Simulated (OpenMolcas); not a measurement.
# Au⁴⁺ among point charges: CASSCF and CASPT2 levels and susceptibility, part 2 of 2

Aim: the splitting of the states of Au⁴⁺ in the field of 5 point charges, its lowest levels with spin-orbit coupling and its magnetic susceptibility.

OpenMolcas 26.06; ANO-RCC-VDZP, DKH2, active space 7 electrons in 5 orbitals (5d), orbitals: per spin and parity. Surroundings: 5 point charges of -2 e arranged as a square pyramid (C4v), 1.81 Å from the ion, with the axial distance 1.937 Å. The steps go on from the part before.

## 6. CASPT2: IPEA 0.25, imaginary shift 0.1 (closed shells correlated: 4f 5s 5p)

Input file a.inp:

```
>>> COPY JOB001 $Project.JobIph
&CASPT2
Multistate=10 1 2 3 4 5 6 7 8 9 10
NoMult
Frozen=23
IPEA=0.25
Imaginary=0.1
MaxIter=60
WThr=0.0 0.3 0.05
PrWF=0.5
NoMix
>>> COPY JOB002 $Project.JobIph
&CASPT2
Multistate=40 1 2 3 4 5 6 7 8 9 10 11 12 13 14 15 16 17 18 19 20 21 22
23 24 25 26 27 28 29 30 31 32 33 34 35 36 37 38 39 40
NoMult
Frozen=23
IPEA=0.25
Imaginary=0.1
MaxIter=60
WThr=0.0 0.3 0.05
PrWF=0.5
NoMix
```

What it wrote:

```text
Orbital specifications:
      -----------------------

      Symmetry species                           1
                                                 a
      Frozen orbitals                           23
      Inactive orbitals                         11
      Active orbitals                            5
      Secondary orbitals                        20
      Deleted orbitals                           0
      Number of basis functions                 59
Type of calculation                        SS-CASPT2
      Fock operator                              state-specific
      IPEA shift                                 0.25
      Real shift                                 0.00
      Imaginary shift                            0.10
      The input orbitals will be transformed to quasi-canonical
Reference energy:      -19001.5245408507
      E2 (Non-variational):      -0.2556892570
      Shift correction:          -0.0001200420
      E2 (Variational):          -0.2558092990
      Total energy:          -19001.7803501497
      Residual norm:              0.0000000772
      Reference weight:           0.95217
      Contributions to the CASPT2 correlation energy
      Active & Virtual Only:         -0.0957843012
      One Inactive Excited:          -0.1018531452
      Two Inactive Excited:          -0.0580518105
Reference energy:      -19001.5156788779
      E2 (Non-variational):      -0.2596333171
      Shift correction:          -0.0001341837
      E2 (Variational):          -0.2597675008
      Total energy:          -19001.7754463787
      Residual norm:              0.0000000574
      Reference weight:           0.95017
      Contributions to the CASPT2 correlation energy
      Active & Virtual Only:         -0.0987619507
      One Inactive Excited:          -0.1024465127
      Two Inactive Excited:          -0.0584248536
::    CASPT2 Root  1     Total energy: -19001.78035015
::    CASPT2 Root  2     Total energy: -19001.77544638
::    CASPT2 Root  3     Total energy: -19001.77544636
::    CASPT2 Root  4     Total energy: -19001.75279793
::    CASPT2 Root  5     Total energy: -19001.73151735
::    CASPT2 Root  6     Total energy: -19001.73151734
::    CASPT2 Root  7     Total energy: -19001.69478156
::    CASPT2 Root  8     Total energy: -19001.66805973
::    CASPT2 Root  9     Total energy: -19001.66805972
::    CASPT2 Root 10     Total energy: -19001.59127585
Orbital specifications:
      -----------------------

      Symmetry species                           1
                                                 a
      Frozen orbitals                           23
      Inactive orbitals                         11
      Active orbitals                            5
      Secondary orbitals                        20
      Deleted orbitals                           0
      Number of basis functions                 59
Type of calculation                        SS-CASPT2
      Fock operator                              state-specific
      IPEA shift                                 0.25
      Real shift                                 0.00
      Imaginary shift                            0.10
      The input orbitals will be transformed to quasi-canonical
Reference energy:      -19001.4964459323
      E2 (Non-variational):      -0.2594591724
      Shift correction:          -0.0001140175
      E2 (Variational):          -0.2595731899
      Total energy:          -19001.7560191222
      Residual norm:              0.0000000365
      Reference weight:           0.95218
      Contributions to the CASPT2 correlation energy
      Active & Virtual Only:         -0.0982340641
      One Inactive Excited:          -0.1010383231
      Two Inactive Excited:          -0.0601867852
Reference energy:      -19001.4814110282
      E2 (Non-variational):      -0.2648847146
      Shift correction:          -0.0001313123
      E2 (Variational):          -0.2650160268
      Total energy:          -19001.7464270550
      Residual norm:              0.0000009178
      Reference weight:           0.94971
      Contributions to the CASPT2 correlation energy
      Active & Virtual Only:         -0.1021596609
      One Inactive Excited:          -0.1023075353
      Two Inactive Excited:          -0.0604175184
::    CASPT2 Root  1     Total energy: -19001.75601912
::    CASPT2 Root  2     Total energy: -19001.74642705
::    CASPT2 Root  3     Total energy: -19001.74642705
::    CASPT2 Root  4     Total energy: -19001.74078881
::    CASPT2 Root  5     Total energy: -19001.71666167
::    CASPT2 Root  6     Total energy: -19001.70621116
::    CASPT2 Root  7     Total energy: -19001.70621116
::    CASPT2 Root  8     Total energy: -19001.70871720
::    CASPT2 Root  9     Total energy: -19001.69883322
::    CASPT2 Root 10     Total energy: -19001.68914770
::    CASPT2 Root 11     Total energy: -19001.68914770
::    CASPT2 Root 12     Total energy: -19001.67469293
::    CASPT2 Root 13     Total energy: -19001.66557536
::    CASPT2 Root 14     Total energy: -19001.66557536
::    CASPT2 Root 15     Total energy: -19001.66275508
::    CASPT2 Root 16     Total energy: -19001.66573003
::    CASPT2 Root 17     Total energy: -19001.66480738
::    CASPT2 Root 18     Total energy: -19001.64814017
::    CASPT2 Root 19     Total energy: -19001.64571247
::    CASPT2 Root 20     Total energy: -19001.64571247
::    CASPT2 Root 21     Total energy: -19001.64315506
::    CASPT2 Root 22     Total energy: -19001.64315506
::    CASPT2 Root 23     Total energy: -19001.62277447
::    CASPT2 Root 24     Total energy: -19001.61609833
::    CASPT2 Root 25     Total energy: -19001.60971515
::    CASPT2 Root 26     Total energy: -19001.60548887
::    CASPT2 Root 27     Total energy: -19001.60548887
::    CASPT2 Root 28     Total energy: -19001.59883627
::    CASPT2 Root 29     Total energy: -19001.58305244
::    CASPT2 Root 30     Total energy: -19001.58305244
```

Time for this run: 12 s (1 thread of Arm Neoverse V1, shared host).

SS-CASPT2: lowest energy less the reference's lowest, -0.2558 hartree; reference weights 0.945 to 0.952.

States without spin-orbit coupling:

| state | degeneracy | E (cm-1) | free-ion L (%) |
| --- | --- | --- | --- |
| quartet | 1 | 0 | F (89) |
| quartet | 2 | 1076 | F (83) |
| doublet | 1 | 5340 | G (46) |
| quartet | 1 | 6047 | F (100) |
| doublet | 2 | 7445 | H (43) |
| doublet | 1 | 8683 | G (36) |
| quartet | 2 | 10718 | F (75) |
| doublet | 1 | 13978 | G (61) |
| doublet | 1 | 15722 | P (72) |
| doublet | 2 | 16272 | H (58) |
| doublet | 1 | 17891 | G (39) |
| quartet | 1 | 18780 | F (100) |
| doublet | 2 | 20017 | F (23) |
| doublet | 1 | 23189 | G (84) |
| quartet | 2 | 24645 | P (57) |
| doublet | 1 | 25156 | H (64) |
| doublet | 2 | 25190 | G (58) |
| doublet | 1 | 25359 | D (47) |
| doublet | 1 | 25809 | H (50) |
| doublet | 1 | 29017 | D (53) |
| doublet | 2 | 29550 | D (37) |
| doublet | 2 | 30111 | P (41) |
| doublet | 1 | 34584 | D (64) |
| doublet | 1 | 36049 | G (55) |

With spin-orbit coupling:

| E (cm-1) | Degeneracy | 2S+1 | g |
| --- | --- | --- | --- |
| 0 | 2 | 4 | 1.45 5.71 5.71 |
| 910 | 2 | 4 | 0.93 0.93 3.82 |
| 3670 | 2 | 4 | 2.35 2.35 5.62 |
| 5240 | 2 | 4 | 1.48 3.97 3.97 |
| 7590 | 2 | 4 | 0.38 3.82 3.82 |
| 8340 | 2 | 4 | 1.24 1.24 3.65 |
| 11600 | 2 | 4 | 2.79 2.79 3.46 |
| 13730 | 2 | 4 | 0.25 1.12 1.12 |
| 14550 | 2 | 4 | 1.71 3.50 3.50 |
| 19520 | 2 | 4 | 0.25 2.47 2.47 |
| 19570 | 2 | 2 | 0.51 2.85 2.85 |
| 20600 | 2 | 4 | 0.41 1.93 1.93 |
| 20920 | 2 | 4 | 0.30 0.30 0.44 |
| 21800 | 2 | 2 | 0.98 2.51 2.51 |
| 22180 | 2 | 4 | 0.16 0.16 0.16 |
| 22700 | 2 | 2 | 0.15 0.15 2.42 |
| 24290 | 2 | 4 | 1.94 3.11 3.11 |
| 25420 | 2 | 4 | 0.40 0.66 0.66 |
| 26060 | 2 | 2 | 0.36 1.19 1.19 |
| 26410 | 2 | 2 | 0.71 0.75 0.75 |
| 29260 | 2 | 2 | 0.68 0.68 2.13 |
| 30370 | 2 | 2 | 1.60 1.60 2.91 |
| 31960 | 2 | 4 | 1.20 1.71 1.71 |
| 32810 | 2 | 4 | 0.06 0.06 0.95 |

Powder χT (cm³ K/mol): 2.11 at 2 K, 2.12 at 5 K, 2.13 at 10 K, 2.16 at 20 K, 2.25 at 50 K, 2.39 at 100 K, 2.53 at 150 K, 2.67 at 200 K, 2.81 at 250 K, 2.93 at 300 K.

## 7. The methods side by side

A. CASSCF
B. SS-CASPT2, IPEA 0.25, imaginary shift 0.1 (closed shells correlated: 4f 5s 5p)

| method | ground state | first state of that spin (cm-1) | first gap with spin-orbit (cm-1) | χT at 300 K |
| --- | --- | --- | --- | --- |
| A | quartet | quartet 1945 | 1405.0 | 2.75 |
| B | quartet | quartet 1076 | 907.0 | 2.93 |

## 8. Results

This closing draws on all 2 parts.

| quantity | value |
| --- | --- |
| method | SS-CASPT2, IPEA 0.25, imaginary shift 0.1 (closed shells correlated: 4f 5s 5p) |
| spin-free ground state | quartet, 1-fold in its orbital part |
| first state of the same spin within the active space | quartet at 1080 cm⁻¹ |
| lowest level | 2-fold, g = 1.45, 5.71, 5.71 |
| next level | 907.0 cm⁻¹ |
| χT at 300 K | 2.93 cm³ K/mol |
| effective moment at 300 K | 4.84 μB |

Cost by method:

| method | time of its own steps | time with the reference |
| --- | --- | --- |
| A. CASSCF | 12 s | 12 s |
| B. SS-CASPT2, IPEA 0.25, imaginary shift 0.1, +4f 5s 5p | 12 s | 23 s |

Times are of one thread on a shared host.

The spin-free ground state (quartet) comes to 89 % from free-ion F terms and keeps the highest spin of the shell. χT at 300 K is 2.93, against 1.88 cm³ K/mol for the spin alone, so orbital moment adds to it. An active space of the d shell alone favours high spin; real ions in strong fields can be low spin. The field of point charges can differ much from that of real complexes. With metal d orbitals alone active, the gaps between spin states are rough; where two lie within a few thousand cm-1, their order is open. Point charges carry no covalency, so the field is a model and not that of real ligands.
